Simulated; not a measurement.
# AlGaN2: shifting one sublattice, part 2 of 2

The task, for AlGaN2: map the energy as every N atom is pushed off its site.

DFT r2SCAN, scalar-relativistic, plane waves, PAW. The steps go on from the part before.

## 11. x = 0.062 Å

The input, input.yaml:

```yaml
crystal:
  lattice:
    - [3.1408770487, 0.0, 0.0]
    - [0.0, 3.1408770487, 0.0]
    - [0.0, 0.0, 4.42383794]
  atoms:
    - { symbol: Al, position: [0.5, 0.5, 0.5] }
    - { symbol: Ga, position: [0.0, 0.0, 0.0] }
    - { symbol: "N", position: [0.5198989005, 0.0, 0.73826481] }
    - { symbol: "N", position: [0.0198989005, 0.5, 0.26173519] }
basis:
  ecutwfc: 500
kpoints:
  mp_grid: { grid: [8, 8, 6] }
hamiltonian:
  xc: r2scan
scf:
  occupations: { method: gaussian, width: 0.05 }
output:
  forces: true
  stress: true
  eigenvalues: true
  write_density: true
  write_potential: true
  elf: true
  volumetric_format: npy
```

Started as:

```bash
$ dft run input.yaml --threads 1 --pin off --max-ram 2560MiB --backend cpu --events-out ev --progress --plain --runs-dir out
```

Log:

```text
Warning: RAYON_NUM_THREADS=1 ignored (pool sized by the plan → 1); use --threads N
Engine: dft, x86_64-unknown-linux-gnu
Pseudopotentials: kind: paw
Pseudopotential: Al, paw, valence charge 3, recommended cutoff 500 eV (meta_gga), Al.paw
Pseudopotential: Ga, paw, valence charge 13, recommended cutoff 500 eV (meta_gga), Ga.paw
Pseudopotential: N, paw, valence charge 5, recommended cutoff 500 eV (meta_gga), N.paw
Functional definition: r2SCAN
  parameter k0 = 0.174
  parameter k1 = 0.065
  parameter a1 = 4.9479
  exchange = r2scan_x(k0 = k0, k1 = k1, a1 = a1)
  correlation = r2scan_c
Crystal: 4 atoms, lattice volume = 43.642 Å³
Basis set: ecut = 500 eV, 1093 PW (Γ), exchange–correlation on 96×96×144 points (64 copies of the dense FFT grid, shifted against one another)
Bands: 17, of which v1, the nominal top of the filled ones, is band 13 counted from 1 (12 counted from 0)
Symmetry: 2 space group operations
Space group: Pm (ITA 6), of the structure as read, at distance tolerance 3.5e-5 Å
k-points: 130 of 384 (time reversal used)
Non-local potential: Al, projectors of the file, l = 0: 2, l = 1: 2, l = 2: 1
Non-local potential: Ga, projectors of the file, l = 0: 2, l = 1: 2, l = 2: 3, l = 3: 1
Non-local potential: N, projectors of the file, l = 0: 2, l = 1: 2, l = 2: 1
PAW form: soft (Blöchl's): semilocal exchange-correlation on the pseudo side does not see the compensation charge
PAW frozen core: Al, regenerated for the run's functional (the file was generated under x = pbe(κ = 0.804, μ = 0.2195149727645171), c = pbe(β = 0.06672455060314922))
PAW frozen core: Ga, regenerated for the run's functional (the file was generated under x = pbe(κ = 0.804, μ = 0.2195149727645171), c = pbe(β = 0.06672455060314922))
PAW frozen core: N, regenerated for the run's functional (the file was generated under x = pbe(κ = 0.804, μ = 0.2195149727645171), c = pbe(β = 0.06672455060314922))
PAW one-centre angular grid: Al, 302 points (default); XC on 160 Gauss nodes
PAW one-centre angular grid: Ga, 590 points (default); XC on 160 Gauss nodes
PAW one-centre angular grid: N, 302 points (default); XC on 160 Gauss nodes
Initial density: superposition of atomic densities (neutral atoms: chi_scale 0, normalization atom), corrected by the library's trained network
Initial wavefunctions: pseudopotential atomic-orbital guess
Functional: x = r2scan, c = r2scan; τ floored in thin density (d = 2e-4 eV/Å³)
SCF iter   1: F=—  HF=-5104.652241 eV  |F-HF|=—  |Δ(HF+E_count)|=         —  Δρ=9.78e-3  dr2=2.45e-2  dr2_τ=2.50e-1  ethr=1.77e-3  ⟨swp⟩=5.5  Hψ=11261  notcnv=0
preconditioner: auto → none  [insulator: Δε(μ)=3.218 eV  Ē_g=16.733 eV  σ=0.050 eV  W_gap=1.00  n_scr=14 (ndim 8)  ℏωp=28.7 eV  f_vac=0.000  D(μ)=0.00/eV (n_scr^D=0)  ε∞_Penn≈3.9]
SCF iter   2: F=—  HF=-5104.753096 eV  |F-HF|=—  |Δ(HF+E_count)|=   1.01e-1  Δρ=4.40e-3  dr2=4.72e-3  dr2_τ=1.84e-4  ethr=9.41e-5  ⟨swp⟩=2.3  Hψ=5494  notcnv=0
SCF iter   3: F=—  HF=-5104.752964 eV  |F-HF|=—  |Δ(HF+E_count)|=   1.32e-4  Δρ=2.68e-3  dr2=1.14e-3  dr2_τ=6.48e-5  ethr=1.82e-5  ⟨swp⟩=2.0  Hψ=4045  notcnv=0
SCF iter   4: F=—  HF=-5104.752961 eV  |F-HF|=—  |Δ(HF+E_count)|=   2.55e-6  Δρ=5.89e-4  dr2=1.69e-4  dr2_τ=5.02e-5  ethr=4.37e-6  ⟨swp⟩=2.0  Hψ=3643  notcnv=0
SCF iter   5: F=—  HF=-5104.752922 eV  |F-HF|=—  |Δ(HF+E_count)|=   3.95e-5  Δρ=1.32e-4  dr2=7.17e-6  dr2_τ=4.19e-7  ethr=6.50e-7  ⟨swp⟩=2.2  Hψ=3797  notcnv=0
SCF iter   6: F=—  HF=-5104.752922 eV  |F-HF|=—  |Δ(HF+E_count)|=   1.58e-7  Δρ=7.91e-5  dr2=2.84e-6  dr2_τ=1.64e-7  ethr=2.76e-8  ⟨swp⟩=2.0  Hψ=3862  notcnv=0
SCF iter   7: F=—  HF=-5104.752922 eV  |F-HF|=—  |Δ(HF+E_count)|=   3.11e-7  Δρ=3.83e-5  dr2=6.64e-7  dr2_τ=9.08e-9  ethr=1.09e-8  ⟨swp⟩=2.0  Hψ=2981  notcnv=0
SCF iter   8: F=-5104.752922 eV  HF=-5104.752922 eV  |F-HF|=4.13e-8  |Δ(HF+E_count)|=   1.04e-7  Δρ=1.24e-5  dr2=7.14e-8  dr2_τ=1.70e-9  ethr=3.85e-10  ⟨swp⟩=6.0  Hψ=13446  notcnv=0
SCF 1 converged in 8 iterations: F = -5104.752922 eV  dr2 = 7.14e-8
SCF converged after 8 iterations
Free energy (F): -5104.752922 eV
Harris-Foulkes:  -5104.752922 eV  (|F-HF|=4.13e-8)
Internal energy: -5104.752922 eV  (E = F + TS)
E sigma→0 (E₀):  -5104.752922 eV
Fermi energy:    9.855921 eV
--- Per-component energies (eV) ---
  E_band       = -12.883740
  E_kinetic    = 407.490225
  E_local      = -2470.530945  (includes V_loc(G=0)·N_el)
  E_nonlocal   = 530.712371
  E_hartree    = 1121.804794
  E_xc         = -220.571510
  E_vxc        = -262.722407  (∫ρ·V_xc dr)
  E_paw        = -2739.682530  (= ΣΔE_a)
  E_vpaw       = -475.685759  (= ΣTr[D̂ρ^β])
  E_aug_tail   = -0.000010  (compensation charges beyond the density's cutoff)
  E_vtau       = 14.248022  (kinetic-family band-sum trace: ∫τ·v_τ [+ j·A + Jᵃ·Aᵃ] dr)
  E_ewald      = -1733.203008
  E_core_change = -0.772307  (= ΣΔE_core)
  E_smearing   = -0.000000  (= −TS)
  E_closure    = -0.000000  (closes the sum)
  Σ components = -5104.752922   (vs F -5104.752922, Δ=0.00e0)
--- Forces (eV/Å), atoms counted from 1 ---
  atom   1  Al     0.99252687     0.00000000     0.12215429
  atom   2  Ga     0.76083698     0.00000000     0.10602699
  atom   3  N     -0.80963742     0.00000000    -0.01257824
  atom   4  N     -0.94374470     0.00000000    -0.21559782
  max |Σ_I F_I| component: 1.83e-5 eV/Å
--- Stress (GPa, compression-positive) ---
        0.537044       0.000000       3.945521
        0.000000      -0.581637       0.000000
        3.945461       0.000000       0.296167
  P = ⅓ Tr σ = 0.0839 GPa (0.839 kbar)
--- Band table (eV; the first three rows and the last of 130) ---
  k-point 0: bands = ["-8.1447", "-6.5858", "-5.2534", "-5.2532", "-5.1891", "-5.0401", "-4.1407", "2.5355", "5.7537", "5.7709", "7.8387", "8.1470", "8.2180", "11.4939", "12.2350", "16.4976", "20.2235"]
  k-point 1: bands = ["-8.0270", "-6.6386", "-5.2550", "-5.2545", "-5.1862", "-5.0401", "-4.3526", "2.8543", "5.8779", "5.8947", "7.3116", "7.9650", "7.9935", "12.0547", "12.6706", "16.6465", "19.7435"]
  k-point 2: bands = ["-7.7092", "-6.8246", "-5.2588", "-5.2556", "-5.1744", "-5.0400", "-4.7583", "3.6119", "6.2025", "6.2159", "6.2918", "7.5152", "7.5303", "13.1696", "13.6281", "16.9445", "18.5950"]
  k-point 129: bands = ["-6.6177", "-6.5977", "-5.2401", "-5.0902", "-5.0564", "-3.8672", "-3.8533", "2.9533", "3.7311", "4.1172", "4.7245", "4.9251", "4.9994", "14.9222", "14.9260", "17.7327", "19.7448"]
```

Run time: 31 s. Hardware: 1 thread of Intel Xeon Platinum 8259CL at 2.50GHz (Skylake/Cascade Lake), shared host; peak memory 0.56 GiB.

Density in a lattice plane of the grid's cell (edges 3.14 and 4.42 Å, at 0.000 of the third edge), which holds Ga and N.

Values in e/Å³, 12 rows by 8 columns:
```
12.80  3.21  0.64  0.65  0.83  0.77  0.73  3.22
 0.96  0.63  0.69  1.63  2.70  2.14  0.95  0.70
 0.23  0.28  0.71  2.47  3.45  3.17  1.08  0.36
 0.11  0.16  0.50  1.82  3.26  2.46  0.76  0.22
 0.06  0.09  0.25  0.74  1.31  0.95  0.36  0.12
 0.05  0.06  0.12  0.26  0.38  0.30  0.15  0.07
 0.06  0.06  0.07  0.10  0.13  0.11  0.08  0.06
 0.10  0.10  0.08  0.06  0.06  0.06  0.07  0.09
 0.23  0.19  0.11  0.06  0.05  0.06  0.11  0.18
 0.96  0.57  0.21  0.09  0.06  0.09  0.21  0.56
12.80  3.23  0.45  0.14  0.10  0.15  0.45  3.24
52.88 10.15  0.65  0.26  0.24  0.28  0.67 10.15
```
Columns run along the first of these edges and rows up along the second, over one cell in 8 and 12 even steps from the bottom left corner. Atoms in the plane (fractional): Ga at (0.00, 0.00), N at (0.52, 0.74).

ELF in the same plane.

Ten even steps from ' ' (0.02) to '@' (0.81):
```
      ..::--==**%%%%%%##++--::..    
    ....--++##@@@@@@@@@@%%**--::..  
....::::==##@@@@@@%%%%@@@@%%**--::..
::::::==**@@@@@@**--==##@@@@%%++--::
....::++##@@@@##--  ..==%%@@@@##==::
....::++##@@@@##==..::++%%@@%%##==::
    ..==**%%@@@@%%####%%@@@@%%**--..
    ..::++##%%@@@@@@@@@@@@%%**==::  
      ..--++##%%@@@@@@@@%%**==::    
        ..--++**##%%%%##**==::..    
          ..::--++++++==--..        
              ..::::::....          
                                    
......                          ....
............                ........
::::::........          ........::::
....::::::......      ......::::::..
    ....::::..............::::::..  
      ..::::::::::::::::::::::..    
==      ..::::==++++++==--::..      
```
Columns run along the first of these edges and rows up along the second, over one cell in 18 and 20 even steps from the bottom left corner. Atoms in the plane (fractional): Ga at (0.00, 0.00), N at (0.52, 0.74).

Both are smooth fields of the valence electrons: close to the nuclei they are not physical.

The highest ELF values outside the cores: 0.90 on the N–Al line, 0.8 Å from N; 0.84 in the shell around N, 0.7 Å from N.

## 12. Results of the scan

All points in order; energies are free energies above the reference cell:

```tsv
x (Å)	ΔE (meV/cell)	force on the moved atoms (eV/Å)	pressure (GPa)	gap on the mesh (eV)
-0.500	4190.0	19.454	32.5	2.67
-0.250	916.5	7.692	7.1	2.92
0.000	0.0	0.000	-0.4	3.35
0.062	54.6	-1.753	0.1	3.28
0.125	220.6	-3.575	1.5	3.15
0.188	504.4	-5.533	3.8	3.03
0.312	1471.4	-10.114	11.6	2.82
0.375	2187.3	-12.853	17.2	2.75
0.438	3085.6	-15.955	24.1	2.69
```

Not run, since symmetry makes them alike: 0.500 repeats -0.500, -0.375 repeats 0.375, 0.250 repeats -0.250, -0.125 repeats 0.125. Energy, pressure and gap are the same there.

## 13. What came out

The summary covers parts 1 to 2.

```
                                                        quantity                                       value
force constant along x, from the points at -0.250, 0 and 0.062 Å  28.60 eV/Å² for the 2 moved atoms together
```

In words: Near the site the force constant is 28.60 eV/Å² for the 2 atoms together, 14.30 on average. The step of 0.25 Å is wide, so anharmonic terms mix in. The undisturbed cell stays the lowest of the sampled points. The gap on the mesh stays between 2.67 and 3.35 eV.
